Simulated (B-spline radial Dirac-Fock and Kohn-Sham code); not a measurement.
**U¹⁵⁺: core levels and X-ray properties**

What does theory give for uranium as U¹⁵⁺? The session works out its X-ray form factor and Compton profile, the binding energy of each subshell and how cheaper methods do for the levels.

The numbers are computed with B-spline radial Dirac-Fock and Kohn-Sham code (version 2): a free atom or ion on a radial basis; each step names its model.

## (1) The system

Uranium as U¹⁵⁺, configuration [Xe] 4f14 5d9.

| Property | Result |
| --- | --- |
| nuclear charge | 92 |
| electrons | 77 |
| mass number | 238 |
| nuclear rms radius | 5.8571 fm |

## (2) X-ray scattering functions

Model: Dirac-Fock average of configuration, finite nucleus; form factor of the spherical density, Waller-Hartree incoherent function, impulse-approximation Compton profiles.

Settings, as recorded:

```ini
task = scatter
Z = 92
charge = 15
configuration = 1s2 2s2 2p6 3s2 3p6 3d10 4s2 4p6 4d10 4f14 5s2 5p6 5d9
mass_number = 238
rms_radius = 5.8571  # fm
s = [0.0, 0.05, 0.1, 0.15, 0.2, 0.25, 0.3, 0.35, 0.4, 0.45, 0.5, 0.6, 0.7, 0.8, 0.9, 1.0, 1.1, 1.2, 1.4, 1.6, 1.8, 2.0, 2.5, 3.0, 3.5, 4.0, 5.0, 6.0]  # 1/A
pz = [0, 0.1, 0.2, 0.3, 0.4, 0.5, 0.6, 0.8, 1.0, 1.2, 1.4, 1.6, 1.8, 2.0, 2.5, 3.0, 4.0, 5.0, 7.0, 10.0, 15.0, 20.0, 30.0, 40.0, 60.0, 100.0]  # a.u.
photon_energy = [2000, 10000, 17479.3, 20000, 50000, 100000, 200000, 1000000]  # eV
```

The program writes no log. Results of the run, from its result record (rounded, main fields):

```text
{
  "status": "converged",
  "form_factor [e]": [77.0, 76.696, 75.798, 74.35, 72.422, 70.099, 67.48, 64.663, 61.745, 58.811, 55.932, 50.539, 45.81, 41.776, 38.345, 35.381, 32.757, 30.383, 26.195, 22.681, 19.854, 17.685, 14.339, 12.3, 10.495, 8.8162, 6.3721, 5.1334],
  "incoherent": [7.2372e-11, 0.25658, 0.99988, 2.1571, 3.6259, 5.2965, 7.0713, 8.8774, 10.67, 12.429, 14.15, 17.494, 20.719, 23.792, 26.652, 29.254, 31.591, 33.689, 37.341, 40.528, 43.424, 46.1, 51.94, 56.513, 59.897, 62.427, 66.033, 68.537],
  "compton_total [1/a.u.]": [5.3401, 5.3385, 5.3338, 5.3259, 5.3147, 5.3002, 5.2821, 5.2349, 5.1716, 5.0905, 4.9902, 4.87, 4.73, 4.5719, 4.119, 3.6416, 2.8563, 2.3797, 1.7799, 1.085, 0.5357, 0.30742, 0.12406, 0.059653, 0.019607, 0.0046344],
  "shells": ["1s1/2", "2s1/2", "2p1/2", "2p3/2", "3s1/2", "3p1/2", "3p3/2", "3d3/2", "3d5/2", "4s1/2", "4p1/2", "4p3/2", "4d3/2", "4d5/2", "4f5/2", "4f7/2", "5s1/2", "5p1/2", "5p3/2", "5d3/2", "5d5/2"],
  "occupation": [2.0, 2.0, 2.0, 4.0, 2.0, 2.0, 4.0, 4.0, 6.0, 2.0, 2.0, 4.0, 4.0, 6.0, 6.0, 8.0, 2.0, 2.0, 4.0, 3.6, 5.4],
  "mean_momentum [a.u.]": [111.28, 39.552, 51.325, 41.327, 19.614, 23.334, 20.337, 24.447, 23.535, 10.481, 11.812, 10.576, 11.883, 11.508, 12.578, 12.396, 5.2933, 5.7306, 5.2224, 5.4664, 5.3147],
  "r2 [bohr^2]": 16.586,
  "r_inverse [1/bohr]": 776.64,
  "r1 [bohr]": 27.443,
  "coherent [b]": [3788.4, 2077.8, 1213.9, 1037.6, 299.4, 98.477, 29.528, 1.4527],
  "incoherent_cross_section [b]": [0.83299, 9.495, 15.929, 17.537, 27.507, 30.313, 28.217, 16.032],
  "radial_jk": {
    "5d": {"j0": [1.0, 0.98572, 0.94392, 0.8776, 0.79142, 0.69112, 0.58298, 0.47323, 0.36745, 0.27027, 0.18504, 0.057404, -0.012965, -0.036904, -0.030798, -0.010375, 0.012639, 0.031315, 0.046968, 0.039554, 0.023466, 0.0090876, -0.0026421, 0.0037892, 0.0089432, 0.0091318, 0.003702, -0.00015147], "j2": [0.0, 0.0056977, 0.022196, 0.047793, 0.0799, 0.11538, 0.15091, 0.18339, 0.21022, 0.22954, 0.24031, 0.23612, 0.20372, 0.15523, 0.10333, 0.057595, 0.023247, 0.0015606, -0.010729, -0.00061659, 0.01322, 0.021893, 0.018568, 0.0055788, -0.0004782, -0.00036413, 0.0038931, 0.0051303], "j4": [0.0, 1.1175e-05, 0.00017485, 0.00085288, 0.0025595, 0.0058487, 0.011192, 0.018874, 0.028919, 0.041067, 0.054799, 0.084019, 0.11, 0.12714, 0.13254, 0.12644, 0.11134, 0.090857, 0.047453, 0.015256, -0.0007029, -0.0039335, 0.0081241, 0.014357, 0.010884, 0.005194, -0.00028012, 0.00040115], "r2": 0.77993, "r4": 0.87058, "r6": 1.2942}
  }
}
```

Form factor and incoherent function, every second point:

```csv
s (1/Å),f (e),f / N,S(s)
0,77.00,1.000,0
0.100,75.80,0.984,0.9999
0.200,72.42,0.941,3.626
0.300,67.48,0.876,7.071
0.400,61.75,0.802,10.67
0.500,55.93,0.726,14.15
0.700,45.81,0.595,20.72
0.900,38.34,0.498,26.65
1.10,32.76,0.425,31.59
1.40,26.19,0.340,37.34
1.80,19.85,0.258,43.42
2.50,14.34,0.186,51.94
3.50,10.49,0.136,59.90
5.00,6.372,0.083,66.03
```

## (3) Binding energies

Model: Dirac-Fock average of configuration, Delta-SCF, finite nucleus, first-order Breit with its frequency dependence, self-energy and vacuum polarisation.

Recorded inputs:

```ini
task = binding
```

The program writes no log. Results of the run, from its result record (rounded, main fields):

```text
{
  "status": "converged",
  "shells": ["K", "L1", "L2", "L3", "M1", "M2", "M3", "M4", "M5", "N1", "N2", "N3", "N4", "N5", "N6", "N7", "O1", "O2", "O3", "O4,5"],
  "total_energy_parts [Ha]": [-27989.7502, 41.9806707, -4.42490624, -1.00356525, 33.8635419, -7.98702854],
  "koopmans [eV]": [116704.0, 22198.7, 21389.2, 17557.5, 5883.01, 5515.72, 4623.57, 4044.24, 3864.61, 1735.85, 1569.23, 1333.19, 1066.49, 1022.72, 671.114, 659.839, 590.64, 522.493, 464.409, 354.118],
  "dirac_coulomb [eV]": [116607.0, 22143.4, 21328.1, 17502.5, 5854.64, 5485.77, 4596.91, 4013.94, "-", 1725.85, 1559.08, 1324.66, 1057.73, "-", 662.013, 650.993, 588.826, 520.783, 463.095, 353.08],
  "gaunt [eV]": [-530.993, -64.5273, -108.946, -69.1205, -12.7819, -21.6079, -13.2495, -9.67614, "-", -2.97848, -5.09827, -2.83673, -1.63654, "-", 0.020766, 0.329822, -0.720294, -1.17151, -0.625072, -0.187841],
  "retardation [eV]": [39.051, 6.01229, 10.837, 10.9202, 1.25639, 2.13629, 2.15163, 1.03973, "-", 0.316113, 0.527416, 0.503113, 0.175995, "-", -0.0545407, -0.0538134, 0.0776313, 0.12168, 0.119836, 0.0324215],
  "breit_frequency [eV]": [12.2336, -1.00914, -0.389995, 5.52564, -0.270404, -0.43467, 1.17444, -0.0926349, "-", -0.0805337, -0.137668, 0.301263, -0.0367005, "-", -0.0263145, -0.0208514, -0.0224395, -0.0371151, 0.0727895, -0.00512634],
  "self_energy [eV]": [-341.271, -55.765, -4.8657, -5.11514, -13.1123, -1.4862, -1.36393, 0.821574, "-", -3.49932, -0.33809, -0.310136, 0.23545, "-", 0.204305, 0.161535, -0.890535, -0.0722662, -0.0651678, 0.0439668],
  "vacuum_polarisation [eV]": [85.1473, 13.4031, 1.563, -0.397203, 3.13683, 0.406044, -0.120029, -0.136493, "-", 0.843656, 0.104103, -0.0389501, -0.0403096, "-", -0.0292365, -0.0283754, 0.215823, 0.0245791, -0.0114175, -0.00942965],
  "binding [eV]": [115872.0, 22041.5, 21226.3, 17444.3, 5832.86, 5464.79, 4585.5, 4005.9, "-", 1720.46, 1554.14, 1322.28, 1056.43, "-", 662.128, 651.381, 587.487, 519.648, 462.586, 352.954],
  "mean_radius [bohr]": [0.0136583, 0.056528, 0.0458322, 0.0560195, 0.147033, 0.138267, 0.156516, 0.13518, 0.140579, 0.319609, 0.318105, 0.352917, 0.350116, 0.360767, 0.349742, 0.354957, 0.66462, 0.687628, 0.753829, 0.841636]
}
```

total_energy_parts: Dirac-Coulomb, Gaunt, retardation, frequency dependence, self-energy, vacuum polarisation. Blank entries are hole states that did not converge, or in which two open shells of one symmetry are about equally filled, where the average of configuration falls too low.

Each level as Koopmans' value plus corrections (eV):

```csv
level,-ε,relaxation,Breit,QED,binding
1s,116704.5,-97.07,-479.71,-256.12,115871.6
2s,22198.7,-55.30,-59.52,-42.36,22041.5
2p1/2,21389.2,-61.10,-98.50,-3.30,21226.3
2p3/2,17557.5,-55.05,-52.67,-5.51,17444.3
3s,5883.0,-28.37,-11.80,-9.98,5832.9
3p1/2,5515.7,-29.95,-19.91,-1.08,5464.8
3p3/2,4623.6,-26.66,-9.92,-1.48,4585.5
3d3/2,4044.2,-30.30,-8.73,0.69,4005.9
4s,1735.9,-10.00,-2.74,-2.66,1720.5
4p1/2,1569.2,-10.15,-4.71,-0.23,1554.1
4p3/2,1333.2,-8.53,-2.03,-0.35,1322.3
4d3/2,1066.5,-8.76,-1.50,0.20,1056.4
4f5/2,671.1,-9.10,-0.06,0.18,662.1
4f7/2,659.8,-8.85,0.26,0.13,651.4
5s,590.6,-1.81,-0.67,-0.67,587.5
5p1/2,522.5,-1.71,-1.09,-0.05,519.6
5p3/2,464.4,-1.31,-0.43,-0.08,462.6
5d,354.1,-1.04,-0.16,0.03,353.0
```

## (4) The levels by Dirac LDA

Model: Dirac-Kohn-Sham LDA (Slater exchange, VWN correlation), finite nucleus, spherical and without spin polarisation.

Recorded inputs:

```ini
task = binding-ladder
method = lda,vwn
relativity = dirac
```

The program writes no log. Results of the run, from its result record (rounded, main fields):

```text
{
  "status": "converged",
  "shells": ["K", "L1", "L2", "L3", "M1", "M2", "M3", "M4", "M5", "N1", "N2", "N3", "N4", "N5", "N6", "N7", "O1", "O2", "O3", "O4,5"],
  "minus_eigenvalue [eV]": [115826.0, 21849.7, 21107.8, 17284.7, 5710.86, 5367.35, 4486.46, 3931.47, 3752.5, 1646.09, 1490.29, 1259.76, 1008.56, 966.042, 635.763, 624.634, 558.921, 497.195, 439.616, 340.799],
  "delta_scf [eV]": [116604.0, 22005.4, 21309.8, 17443.1, 5763.3, 5423.78, 4535.77, 3989.7, 3808.34, 1673.16, 1517.48, 1284.94, 1033.89, 990.833, 661.334, 649.94, 574.876, 512.74, 454.016, 354.074],
  "total_energy [Ha]": -27987.2135,
  "dirac_fock_binding [eV]": [115872.0, 22041.5, 21226.3, 17444.3, 5832.86, 5464.79, 4585.5, 4005.9, "-", 1720.46, 1554.14, 1322.28, 1056.43, "-", 662.128, 651.381, 587.487, 519.648, 462.586, 352.954]
}
```

Beside the Dirac-Fock ΔSCF result with Breit and QED, in eV:

```csv
level,-ε,miss,ΔSCF,miss,Dirac-Fock
K,115826.1,-45.4,116603.9,+732.3,115871.6
L1,21849.7,-191.8,22005.4,-36.1,22041.5
L2,21107.8,-118.5,21309.8,+83.5,21226.3
L3,17284.7,-159.5,17443.1,-1.2,17444.3
M1,5710.9,-122.0,5763.3,-69.6,5832.9
M2,5367.4,-97.4,5423.8,-41.0,5464.8
M3,4486.5,-99.0,4535.8,-49.7,4585.5
M4,3931.5,-74.4,3989.7,-16.2,4005.9
N1,1646.1,-74.4,1673.2,-47.3,1720.5
N2,1490.3,-63.9,1517.5,-36.7,1554.1
N3,1259.8,-62.5,1284.9,-37.3,1322.3
N4,1008.6,-47.9,1033.9,-22.5,1056.4
N6,635.8,-26.4,661.3,-0.8,662.1
N7,624.6,-26.7,649.9,-1.4,651.4
O1,558.9,-28.6,574.9,-12.6,587.5
O2,497.2,-22.5,512.7,-6.9,519.6
O3,439.6,-23.0,454.0,-8.6,462.6
"O4,5",340.8,-12.2,354.1,+1.1,353.0
```

## (5) non-relativistic HF, for comparison

Model: non-relativistic Hartree-Fock, average of configuration, point nucleus.

Settings, as recorded:

```ini
task = binding-ladder
method = hf
relativity = nr
```

The program writes no log. Results of the run, from its result record (rounded, main fields):

```text
{
  "status": "converged",
  "shells": ["1s", "2s", "2p", "3s", "3p", "3d", "4s", "4p", "4d", "4f", "5s", "5p", "5d"],
  "minus_eigenvalue [eV]": [101398.0, 17971.8, 17375.3, 4791.76, 4500.19, 3962.53, 1436.92, 1300.87, 1049.18, 699.709, 514.242, 457.64, 357.33],
  "delta_scf [eV]": [101319.0, 17924.3, 17323.8, 4767.84, 4475.06, "-", 1428.94, 1292.85, "-", 690.575, 512.891, 456.391, 356.278],
  "total_energy [Ha]": -25603.3419
}
```

Blank entries are hole states that did not converge, or in which two open shells of one symmetry are about equally filled, where the average of configuration falls too low.

Against the Dirac-Fock value with Breit and QED (eV):

```csv
level,-ε,miss,ΔSCF,miss,Dirac-Fock
1s,101397.9,-14473.7,101318.6,-14553.0,115871.6
2s,17971.8,-4069.7,17924.3,-4117.2,22041.5
2p,17375.3,-1329.7,17323.8,-1381.2,18705.0
3s,4791.8,-1041.1,4767.8,-1065.0,5832.9
3p,4500.2,-378.4,4475.1,-403.5,4878.6
4s,1436.9,-283.5,1428.9,-291.5,1720.5
4p,1300.9,-98.7,1292.8,-106.7,1399.6
4f,699.7,+43.7,690.6,+34.6,656.0
5s,514.2,-73.2,512.9,-74.6,587.5
5p,457.6,-24.0,456.4,-25.2,481.6
5d,357.3,+4.4,356.3,+3.3,353.0
```

Spin-orbit partners are averaged with weights 2j + 1.

## (6) Methods side by side

| method | level | eigenvalue miss (%) | ΔSCF miss (%) | time |
| --- | --- | --- | --- | --- |
| Dirac LDA | K | -0.04 | +0.63 | 9.2 s |
| non-relativistic HF | 1s | -12.49 | -12.56 | 1.6 s |
| Dirac-Fock + Breit + QED | all | - | reference | 19 s |

Times cover the ground state and all hole states of a step, on one thread of a shared host; states solved in an earlier step are reused, and a first call can include compiling.

## (7) Results

| quantity | value |
| --- | --- |
| rms radius of the electron cloud | 0.464 bohr |
| form factor halves at | 0.90 1/Å |
| Compton profile at zero | 5.340 1/a.u. |
| deepest level listed, K (1s) | 115871.6 eV |
| least bound, O4,5 (5d) | 353.0 eV |
| ionisation energy, NIST (theoretical) | 348.000 eV |
| Dirac LDA, K: eigenvalue / ΔSCF | 115826.1 / 116603.9 eV |
| non-relativistic HF, 1s: eigenvalue / ΔSCF | 101397.9 / 101318.6 eV |

In words: The form factor starts at the 77 electrons and halves by s = 0.90 1/Å. Incoherent scattering outweighs coherent from 1000 keV on, among the energies asked. For K (1s), relaxation takes off 97.1 eV, Breit terms shift it by -479.71 and QED by -256.12 eV. NIST's ionisation energy differs by -4.95 eV from the least binding energy; the calculation averages open shells over their j components and terms. Dirac LDA misses the K level by 0.0 % with its eigenvalue and by +0.6 % with ΔSCF. Breit and QED terms, which only the reference holds, shift this level by tenths of a per cent, so the eigenvalue's nearness can be cancellation. Non-relativistic HF misses the 1s level by -12.5 % with its eigenvalue and by -12.6 % with ΔSCF, as relativity is missing. The Hartree-Fock and Dirac-Fock values hold no electron correlation.
